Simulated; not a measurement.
# In2Co: one candidate structure, part 2 of 2

Aim: relax In2Co from this start, structure listed in a database for this formula (C2/c, No. 15), and see where it ends.

DFT PBE, scalar-relativistic, plane waves, PAW. Earlier steps stand in the parts before.

## (3) Full relaxation

File input.yaml:

```yaml
crystal:
  lattice:
    - [2.5816431065, -4.7471116821, 0.0]
    - [2.5816431065, 4.7471116821, 0.0]
    - [-2.5660656057, 0.0, 8.8524512163]
  atoms:
    - { symbol: In, position: [0.71678876, 0.46702129, 0.43320851] }
    - { symbol: In, position: [0.53297871, 0.28321124, 0.06679149] }
    - { symbol: In, position: [0.28321124, 0.53297871, 0.56679149] }
    - { symbol: In, position: [0.46702129, 0.71678876, 0.93320851] }
    - { symbol: In, position: [0.71833067, 0.28166933, 0.75] }
    - { symbol: In, position: [0.03147783, 0.96852218, 0.75] }
    - { symbol: In, position: [0.28166933, 0.71833067, 0.25] }
    - { symbol: In, position: [0.96852218, 0.03147783, 0.25] }
    - { symbol: Co, position: [0.74593282, 0.99635303, 0.4923045] }
    - { symbol: Co, position: [0.00364697, 0.25406718, 0.0076955] }
    - { symbol: Co, position: [0.25406718, 0.00364697, 0.5076955] }
    - { symbol: Co, position: [0.99635303, 0.74593282, 0.9923045] }
basis:
  ecutwfc: 420
kpoints:
  mp_grid: { grid: [8, 8, 4] }
hamiltonian:
  xc: pbe
scf:
  occupations: { method: gaussian, width: 0.1 }
output:
  forces: true
  stress: true
  eigenvalues: true
relax:
  adjacent_minimum: "off"
  f_tol: 0.01
  max_steps: 80
  cell: { stress_tol: 0.05 }
```

Run with:

```
$ dft run input.yaml --threads 4 --pin off --max-ram 10240MiB --backend cpu --events-out ev --progress --plain --runs-dir out
```

The program printed:

```text
Warning: RAYON_NUM_THREADS=4 ignored (pool sized by the plan → 4); use --threads N
Engine: dft, x86_64-unknown-linux-gnu
Pseudopotentials: kind: paw
Pseudopotential: In, paw, valence charge 13, recommended cutoff 420 eV (normal), In.paw
Pseudopotential: Co, paw, valence charge 17, recommended cutoff 420 eV (normal), Co.paw
Functional definition: PBE
  parameter kappa = 0.804
  parameter beta = 0.06672455060314922
  exchange = pbe_x(kappa = kappa, mu = beta*pi^2/3)
  correlation = pbe_c(beta = beta)
Crystal: 12 atoms, lattice volume = 216.980 Å³
Basis set: ecut = 420 eV, 4223 PW (Γ), exchange–correlation on 80×80×128 points (8 copies of the dense FFT grid, shifted against one another)
Bands: 104, of which v1, the nominal top of the filled ones, is band 86 counted from 1 (85 counted from 0)
Symmetry: 4 space group operations
Space group: C2/c (ITA 15), of the structure as read, at distance tolerance 6.0e-5 Å
k-points: 78 of 256
Non-local potential: In, projectors of the file, l = 0: 2, l = 1: 2, l = 2: 2, l = 3: 2
Non-local potential: Co, projectors of the file, l = 0: 3, l = 1: 2, l = 2: 3, l = 3: 1
PAW form: soft (Blöchl's): semilocal exchange-correlation on the pseudo side does not see the compensation charge
PAW one-centre angular grid: In, 590 points (default); XC on 64 Gauss nodes
PAW one-centre angular grid: Co, 590 points (default); XC on 64 Gauss nodes
Initial density: superposition of atomic densities (neutral atoms: chi_scale 0, normalization atom), corrected by the library's trained network
Initial wavefunctions: pseudopotential atomic-orbital guess
Functional: x = pbe(κ = 0.804, μ = 0.2195149727645171), c = pbe(β = 0.06672455060314922)
SCF iter   1: F=—  HF=-65286.925531 eV  |F-HF|=—  |Δ(HF+E_count)|=         —  Δρ=9.56e-3  dr2=1.64e-1  ethr=1.77e-3  ⟨swp⟩=5.6  Hψ=30228  notcnv=0  defer=243
preconditioner: auto → Kerker (q_TF=auto, 2.625 Å⁻¹)  [metal: Δε(μ)=0.025 eV  Ē_g=12.783 eV  σ=0.100 eV  W_gap=0.14  n_scr=66 (ndim 8)  ℏωp=29.8 eV  f_vac=0.000  D(μ)=7.77/eV (n_scr^D=58)]
SCF iter   2: F=—  HF=-65286.914149 eV  |F-HF|=—  |Δ(HF+E_count)|=   1.14e-2  Δρ=3.27e-3  dr2=3.10e-2  ethr=9.54e-5  ⟨swp⟩=1.0  Hψ=9360  notcnv=0  defer=300
SCF iter   3: F=—  HF=-65286.911545 eV  |F-HF|=—  |Δ(HF+E_count)|=   2.60e-3  Δρ=9.11e-4  dr2=4.05e-3  ethr=1.80e-5  ⟨swp⟩=1.0  Hψ=7351  notcnv=0  defer=300
SCF iter   4: F=—  HF=-65286.911147 eV  |F-HF|=—  |Δ(HF+E_count)|=   3.98e-4  Δρ=3.49e-4  dr2=2.20e-4  ethr=2.35e-6  ⟨swp⟩=2.0  Hψ=9240  notcnv=0  defer=300
SCF iter   5: F=—  HF=-65286.911137 eV  |F-HF|=—  |Δ(HF+E_count)|=   1.01e-5  Δρ=1.35e-4  dr2=2.87e-5  ethr=1.28e-7  ⟨swp⟩=2.0  Hψ=9117  notcnv=0  defer=300
SCF iter   6: F=—  HF=-65286.911122 eV  |F-HF|=—  |Δ(HF+E_count)|=   1.49e-5  Δρ=3.11e-5  dr2=2.35e-6  ethr=1.67e-8  ⟨swp⟩=2.0  Hψ=9592  notcnv=0  defer=300
SCF iter   7: F=—  HF=-65286.911122 eV  |F-HF|=—  |Δ(HF+E_count)|=   4.76e-8  Δρ=1.10e-5  dr2=1.76e-7  ethr=1.37e-9  ⟨swp⟩=2.0  Hψ=14084  notcnv=0  defer=300
SCF iter   8: F=-65286.911122 eV  HF=-65286.911122 eV  |F-HF|=5.91e-9  |Δ(HF+E_count)|=   2.93e-8  Δρ=3.42e-6  dr2=2.86e-8  ethr=5.81e-11  ⟨swp⟩=10.2  Hψ=35958  notcnv=0
SCF 1 converged in 8 iterations: F = -65286.911122 eV  dr2 = 2.86e-8
relax step   1: F+E_penalty+E_count = -65286.91112201 eV  Δ(F+E_penalty+E_count) = +0.000e0 eV  max|allowed force component| = 1.814e-1 eV/Å  Δτ_max = 0.0000 Å  P = +3.291 GPa  Ω = 216.980 Å³  (8 SCF iters, dr2 threshold 1.00e-7 eV, accepted)
[... from here on, the SCF cycles and remarks between the steps are left out ...]
relax step   2: F+E_penalty+E_count = -65286.95608512 eV  Δ(F+E_penalty+E_count) = -4.496e-2 eV  max|allowed force component| = 7.025e-2 eV/Å  Δτ_max = 0.0349 Å  P = -1.771 GPa  Ω = 228.107 Å³  energy of the carried Pulay correction = -5.515e-3 eV  (8 SCF iters, dr2 threshold 1.20e-6 eV, accepted)
relax step   3: F+E_penalty+E_count = -65286.98561725 eV  Δ(F+E_penalty+E_count) = -2.953e-2 eV  max|allowed force component| = 1.342e-2 eV/Å  Δτ_max = 0.0081 Å  P = -0.116 GPa  Ω = 223.956 Å³  energy of the carried Pulay correction = -3.490e-3 eV  (6 SCF iters, dr2 threshold 1.20e-6 eV, accepted)
relax step   4: F+E_penalty+E_count = -65286.98612055 eV  Δ(F+E_penalty+E_count) = -5.033e-4 eV  max|allowed force component| = 1.771e-2 eV/Å  Δτ_max = 0.0121 Å  P = -0.004 GPa  Ω = 223.676 Å³  energy of the carried Pulay correction = -3.352e-3 eV  (6 SCF iters, dr2 threshold 1.18e-7 eV, accepted)
relax step   5: F+E_penalty+E_count = -65286.98619082 eV  Δ(F+E_penalty+E_count) = -7.027e-5 eV  max|allowed force component| = 2.766e-2 eV/Å  Δτ_max = 0.0110 Å  P = +0.007 GPa  Ω = 223.598 Å³  energy of the carried Pulay correction = -3.314e-3 eV  (7 SCF iters, dr2 threshold 1.96e-8 eV, accepted)
relax step   6: F+E_penalty+E_count = -65286.98658539 eV  Δ(F+E_penalty+E_count) = -3.946e-4 eV  max|allowed force component| = 3.040e-3 eV/Å  Δτ_max = 0.0054 Å  P = -0.002 GPa  Ω = 223.639 Å³  energy of the carried Pulay correction = -3.334e-3 eV  (6 SCF iters, dr2 threshold 4.78e-8 eV, accepted)
relax step   7: F+E_penalty+E_count = -65286.98994849 eV  Δ(F+E_penalty+E_count) = -3.363e-3 eV  max|allowed force component| = 3.037e-3 eV/Å  Δτ_max = 0.0000 Å  P = +0.002 GPa  Ω = 223.639 Å³  stress off target by 2.95e-2 GPa  SCF on the basis re-selected at this cell (its energy is not comparable with the rows above)  (6 SCF iters)
basis re-selected at this cell: Δ(F+E_penalty+E_count) = -3.363e-3 eV, ΔP = +0.004 GPa vs the last step (what re-selecting the basis moved, of the pressure what is left beyond the Pulay correction that the steps carried, after the strain that the cell walked since its last selection, with what the two solves' SCF thresholds leave and, on support functions, any second-order correction that the steps lacked; it is no measure of the basis error at this ecutwfc). This SCF's stress stands 2.95e-2 GPa from its target on what of the cell is left free (relax.cell.stress_tol is 5.00e-2 GPa) and its largest allowed force component is 3.04e-3 eV/Å (relax.f_tol is 1.00e-2 eV/Å): within both
SCF converged after 6 iterations
Free energy (F): -65286.989948 eV
Harris-Foulkes:  -65286.989948 eV  (|F-HF|=3.64e-11)
Internal energy: -65286.942783 eV  (E = F + TS)
E sigma→0 (E₀):  -65286.966366 eV
Entropy (-TS):   -0.047165 eV (-3.930 meV/atom)
Fermi energy:    13.343835 eV
--- Per-component energies (eV) ---
  E_band       = -1141.159008
  E_kinetic    = 3764.141058
  E_local      = -22922.200718  (includes V_loc(G=0)·N_el)
  E_nonlocal   = 4774.148068
  E_hartree    = 9631.756390
  E_xc         = -2360.621157
  E_vxc        = -1618.158894  (∫ρ·V_xc dr)
  E_paw        = -39310.939383  (= ΣΔE_a)
  E_vpaw       = -4402.602249  (= ΣTr[D̂ρ^β])
  E_aug_tail   = 0.000497  (compensation charges beyond the density's cutoff)
  E_ewald      = -18863.227539
  E_smearing   = -0.047165  (= −TS)
  E_closure    = 0.000000  (closes the sum)
  Σ components = -65286.989948   (vs F -65286.989948, Δ=0.00e0)
--- Forces (eV/Å), atoms counted from 1 ---
  atom   1  In     0.00136146    -0.00303663     0.00088525
  atom   2  In    -0.00136146    -0.00303663    -0.00088525
  atom   3  In    -0.00136146     0.00303663    -0.00088525
  atom   4  In     0.00136146     0.00303663     0.00088525
  atom   5  In    -0.00000000     0.00187452    -0.00000000
  atom   6  In     0.00000000     0.00151654    -0.00000000
  atom   7  In     0.00000000    -0.00187452     0.00000000
  atom   8  In    -0.00000000    -0.00151654     0.00000000
  atom   9  Co     0.00069119    -0.00048818     0.00184360
  atom  10  Co    -0.00069119    -0.00048818    -0.00184360
  atom  11  Co    -0.00069119     0.00048818    -0.00184360
  atom  12  Co     0.00069119     0.00048818     0.00184360
  max |Σ_I F_I| component: 2.17e-19 eV/Å
--- Stress (GPa, compression-positive) ---
       -0.006177       0.000000       0.011784
        0.000000      -0.012004      -0.000000
        0.011784      -0.000000       0.025580
  P = ⅓ Tr σ = 0.0025 GPa (0.025 kbar)
--- Band table (eV; the first three rows and the last of 78) ---
  k-point 0: bands = ["-80.8193", "-80.8192", "-80.8137", "-80.8137", "-44.1769", "-44.1768", "-44.1626", "-44.1626", "-44.1486", "-44.1486", "-44.1193", "-44.1190", "-44.1130", "-44.1130", "-44.1033", "-44.1033", "-1.3309", "-1.2795", "-1.2649", "-1.2309", "-1.2116", "-1.2044", "-1.2013", "-1.1907", "-1.1835", "-1.1791", "-1.1611", "-1.1204", "-1.1112", "-1.1083", "-1.0998", "-1.0761", "-1.0537", "-1.0498", "-1.0430", "-1.0396", "-1.0365", "-1.0036", "-0.9747", "-0.9718", "-0.9508", "-0.9383", "-0.9270", "-0.9126", "-0.9044", "-0.8524", "-0.8440", "-0.8405", "-0.8376", "-0.8357", "-0.8074", "-0.8048", "-0.7890", "-0.7545", "-0.7371", "-0.7170", "3.2861", "5.2983", "5.3863", "9.3919", "9.4236", "10.0588", "10.1919", "10.2798", "10.7883", "11.0982", "11.1522", "11.4025", "11.4192", "11.4221", "11.4728", "11.7997", "11.8620", "11.9460", "12.1504", "12.1603", "12.2326", "12.2465", "12.3324", "12.3507", "12.6124", "12.6745", "12.7018", "13.0573", "13.0875", "13.1052", "13.1346", "13.2838", "13.4959", "13.8375", "14.0475", "14.4723", "14.4820", "15.1810", "15.2376", "16.4219", "16.8445", "17.0378", "17.1018", "17.2767", "17.3426", "17.4797", "17.6399", "19.2569"]
[... 3 lines left out ...]
--- Relaxed structure (6 steps of the walk, 6 accepted, 1 SCFs on fresh bases) ---
  F+E_penalty+E_count = -65286.98994849 eV   max|allowed force component| = 3.037e-3 eV/Å   (the final SCF, on the basis selected at the relaxed cell)
  cell:  # Å, volume = 223.6392 Å³
    - [2.6177492858681357, -4.7789488352477365, 0.0005111023332056779]
    - [2.6177492858681357, 4.7789488352477365, 0.0005111023332056779]
    - [-2.6002013529443366, 0.0, 8.937844192414985]
  atoms:
    - { symbol: In, position: [0.7153679725038389, 0.4658340862712606, 0.4298849468975936] }
    - { symbol: In, position: [0.5341659137287396, 0.28463202749616134, 0.07011505310240625] }
    - { symbol: In, position: [0.28463202749616123, 0.5341659137287396, 0.5701150531024061] }
    - { symbol: In, position: [0.46583408627126055, 0.7153679725038388, 0.9298849468975936] }
    - { symbol: In, position: [0.7171847527698128, 0.2828152472301875, 0.7499999999999999] }
    - { symbol: In, position: [0.03277622615932635, 0.967223773840674, 0.7499999999999999] }
    - { symbol: In, position: [0.28281524723018747, 0.7171847527698129, 0.25] }
    - { symbol: In, position: [0.967223773840674, 0.03277622615932631, 0.25] }
    - { symbol: Co, position: [0.7457033444084948, 0.9964789155031517, 0.49269141879914186] }
    - { symbol: Co, position: [0.003521084496848417, 0.2542966555915052, 0.007308581200858092] }
    - { symbol: Co, position: [0.2542966555915052, 0.0035210844968484034, 0.5073085812008581] }
    - { symbol: Co, position: [0.9964789155031517, 0.7457033444084948, 0.992691418799142] }
```

It took 2.2 min on 4 threads of Intel Xeon 6975P-C (Granite Rapids), shared host; peak memory 1.7 GiB.

The steps of the relaxation:

```csv
step,E - E(step 1) (eV/cell),largest force component (eV/Å),pressure (GPa),volume (Å³)
1,0.0000,0.1814,3.29,216.98
2,-0.0450,0.0703,-1.77,228.11
3,-0.0745,0.0134,-0.12,223.96
4,-0.0750,0.0177,0.00,223.68
5,-0.0751,0.0277,0.01,223.60
6,-0.0755,0.0030,0.00,223.64
7,-0.0788,0.0030,0.00,223.64
```

Step 1 is the start. Step 7 repeats the geometry before it on a plane-wave basis chosen anew for that cell, so its energy need not be comparable with the rows above.

Lengths and angles in the start's conventional setting:

|  | before | after | change |
| --- | --- | --- | --- |
| a (Å) | 5.163 | 5.235 | +1.4 % |
| b (Å) | 9.494 | 9.558 | +0.7 % |
| c (Å) | 9.217 | 9.308 | +1.0 % |
| β (°) | 106.17 | 106.21 | 0.0 % |
| volume (Å³/atom) | 18.08 | 18.64 | +3.1 % |
| shortest distance (Å) | 2.655 | 2.682 | +1.0 % |
| space group (0.01 Å) | C2/c | C2/c | same |

The run keeps the 4 symmetry operations of the start, so it could not have lowered the symmetry.

## (4) Changed: eigensolver.kind davidson

File input.yaml:

```yaml
crystal:
  lattice:
    - [2.6177492859, -4.7789488352, 0.0005111023]
    - [2.6177492859, 4.7789488352, 0.0005111023]
    - [-2.6002013529, 0.0, 8.9378441924]
  atoms:
    - { symbol: In, position: [0.7153679725, 0.4658340863, 0.4298849469] }
    - { symbol: In, position: [0.5341659137, 0.2846320275, 0.0701150531] }
    - { symbol: In, position: [0.2846320275, 0.5341659137, 0.5701150531] }
    - { symbol: In, position: [0.4658340863, 0.7153679725, 0.9298849469] }
    - { symbol: In, position: [0.7171847528, 0.2828152472, 0.75] }
    - { symbol: In, position: [0.0327762262, 0.9672237738, 0.75] }
    - { symbol: In, position: [0.2828152472, 0.7171847528, 0.25] }
    - { symbol: In, position: [0.9672237738, 0.0327762262, 0.25] }
    - { symbol: Co, position: [0.7457033444, 0.9964789155, 0.4926914188] }
    - { symbol: Co, position: [0.0035210845, 0.2542966556, 0.0073085812] }
    - { symbol: Co, position: [0.2542966556, 0.0035210845, 0.5073085812] }
    - { symbol: Co, position: [0.9964789155, 0.7457033444, 0.9926914188] }
basis:
  ecutwfc: 420
kpoints:
  mp_grid: { grid: [8, 8, 4] }
hamiltonian:
  xc: pbe
scf:
  occupations: { method: gaussian, width: 0.1 }
  eigensolver: { kind: davidson }
output:
  forces: true
  eigenvalues: true
  stress: true
```

Run with:

```
$ dft run input.yaml --threads 4 --pin off --max-ram 10240MiB --backend cpu --events-out ev --progress --plain --runs-dir out
```

The program printed, cut to the lines that bear on the results:

```text
Warning: RAYON_NUM_THREADS=4 ignored (pool sized by the plan → 4); use --threads N
[...]
[... 4 set-up lines as earlier in the session ...]
[...]
Crystal: 12 atoms, lattice volume = 223.639 Å³
Basis set: ecut = 420 eV, 4379 PW (Γ), exchange–correlation on 80×80×128 points (8 copies of the dense FFT grid, shifted against one another)
Bands: 104, of which v1, the nominal top of the filled ones, is band 86 counted from 1 (85 counted from 0)
[... 1 set-up line as earlier in the session ...]
Space group: C2/c (ITA 15), of the structure as read, at distance tolerance 6.1e-5 Å
k-points: 78 of 256
[...]
SCF iter   1: F=—  HF=-65286.998043 eV  |F-HF|=—  |Δ(HF+E_count)|=         —  Δρ=9.29e-3  dr2=1.52e-1  ethr=1.77e-3  ⟨swp⟩=13.8  Hψ=38234  notcnv=5
[...]
SCF converged after 9 iterations
Free energy (F): -65286.989948 eV
[...]
E sigma→0 (E₀):  -65286.966366 eV
Entropy (-TS):   -0.047166 eV (-3.930 meV/atom)
Fermi energy:    13.343836 eV
[...]
--- Forces (eV/Å), atoms counted from 1 ---
  atom   1  In     0.00136148    -0.00303674     0.00086219
  atom   2  In    -0.00136148    -0.00303674    -0.00086219
  atom   3  In    -0.00136148     0.00303674    -0.00086219
  atom   4  In     0.00136148     0.00303674     0.00086219
  atom   5  In    -0.00000000     0.00187436    -0.00000000
  atom   6  In     0.00000000     0.00151709    -0.00000000
  atom   7  In     0.00000000    -0.00187436     0.00000000
  atom   8  In    -0.00000000    -0.00151709     0.00000000
[...]
--- Stress (GPa, compression-positive) ---
       -0.006103       0.000000       0.011782
        0.000000      -0.011994      -0.000000
        0.011782      -0.000000       0.025591
  P = ⅓ Tr σ = 0.0025 GPa (0.025 kbar)
--- Band table (eV; the first three rows and the last of 78) ---
[...]
```

Wall time 35 s (4 threads of Intel Xeon 6975P-C (Granite Rapids), shared host); peak memory 1.5 GiB.

```tsv
run	ending	energy change	pressure (GPa)	gap (eV)	force (eV/Å)	cycles	time
step 3	converged	0	0.0	0.00	0.00	-	2.2 min
variant	converged	0.0 meV/atom	0.0	0.00	0.00	9	35 s
```

With the changed solver the energy agrees within 0.5 meV/atom.

## (5) Results

What follows sums up all 2 parts. Changes of volume or cell count from the first structure of part 1.

Formation energies count from the elements, computed with the same settings in runs not shown here.

| quantity | value |
| --- | --- |
| cell (conventional) | a = 5.235 Å, b = 9.558 Å, c = 9.308 Å, α = 90.00°, β = 106.21°, γ = 90.00° |
| space group | C2/c (No. 15) |
| volume | 18.64 Å³/atom |
| gap on the mesh | none (metal) |
| formation energy from the elements | +0.034 eV/atom |

In words: The space group stayed C2/c, and from the first guess the volume went from 18.08 to 18.64 Å³/atom. The formation energy of +0.03 eV/atom is positive, so the elements lie lower than this structure; another structure of the compound can lie lower. A spin-polarised run here lost its starting moments, which speaks against magnetism, though one start doesn't rule it out.
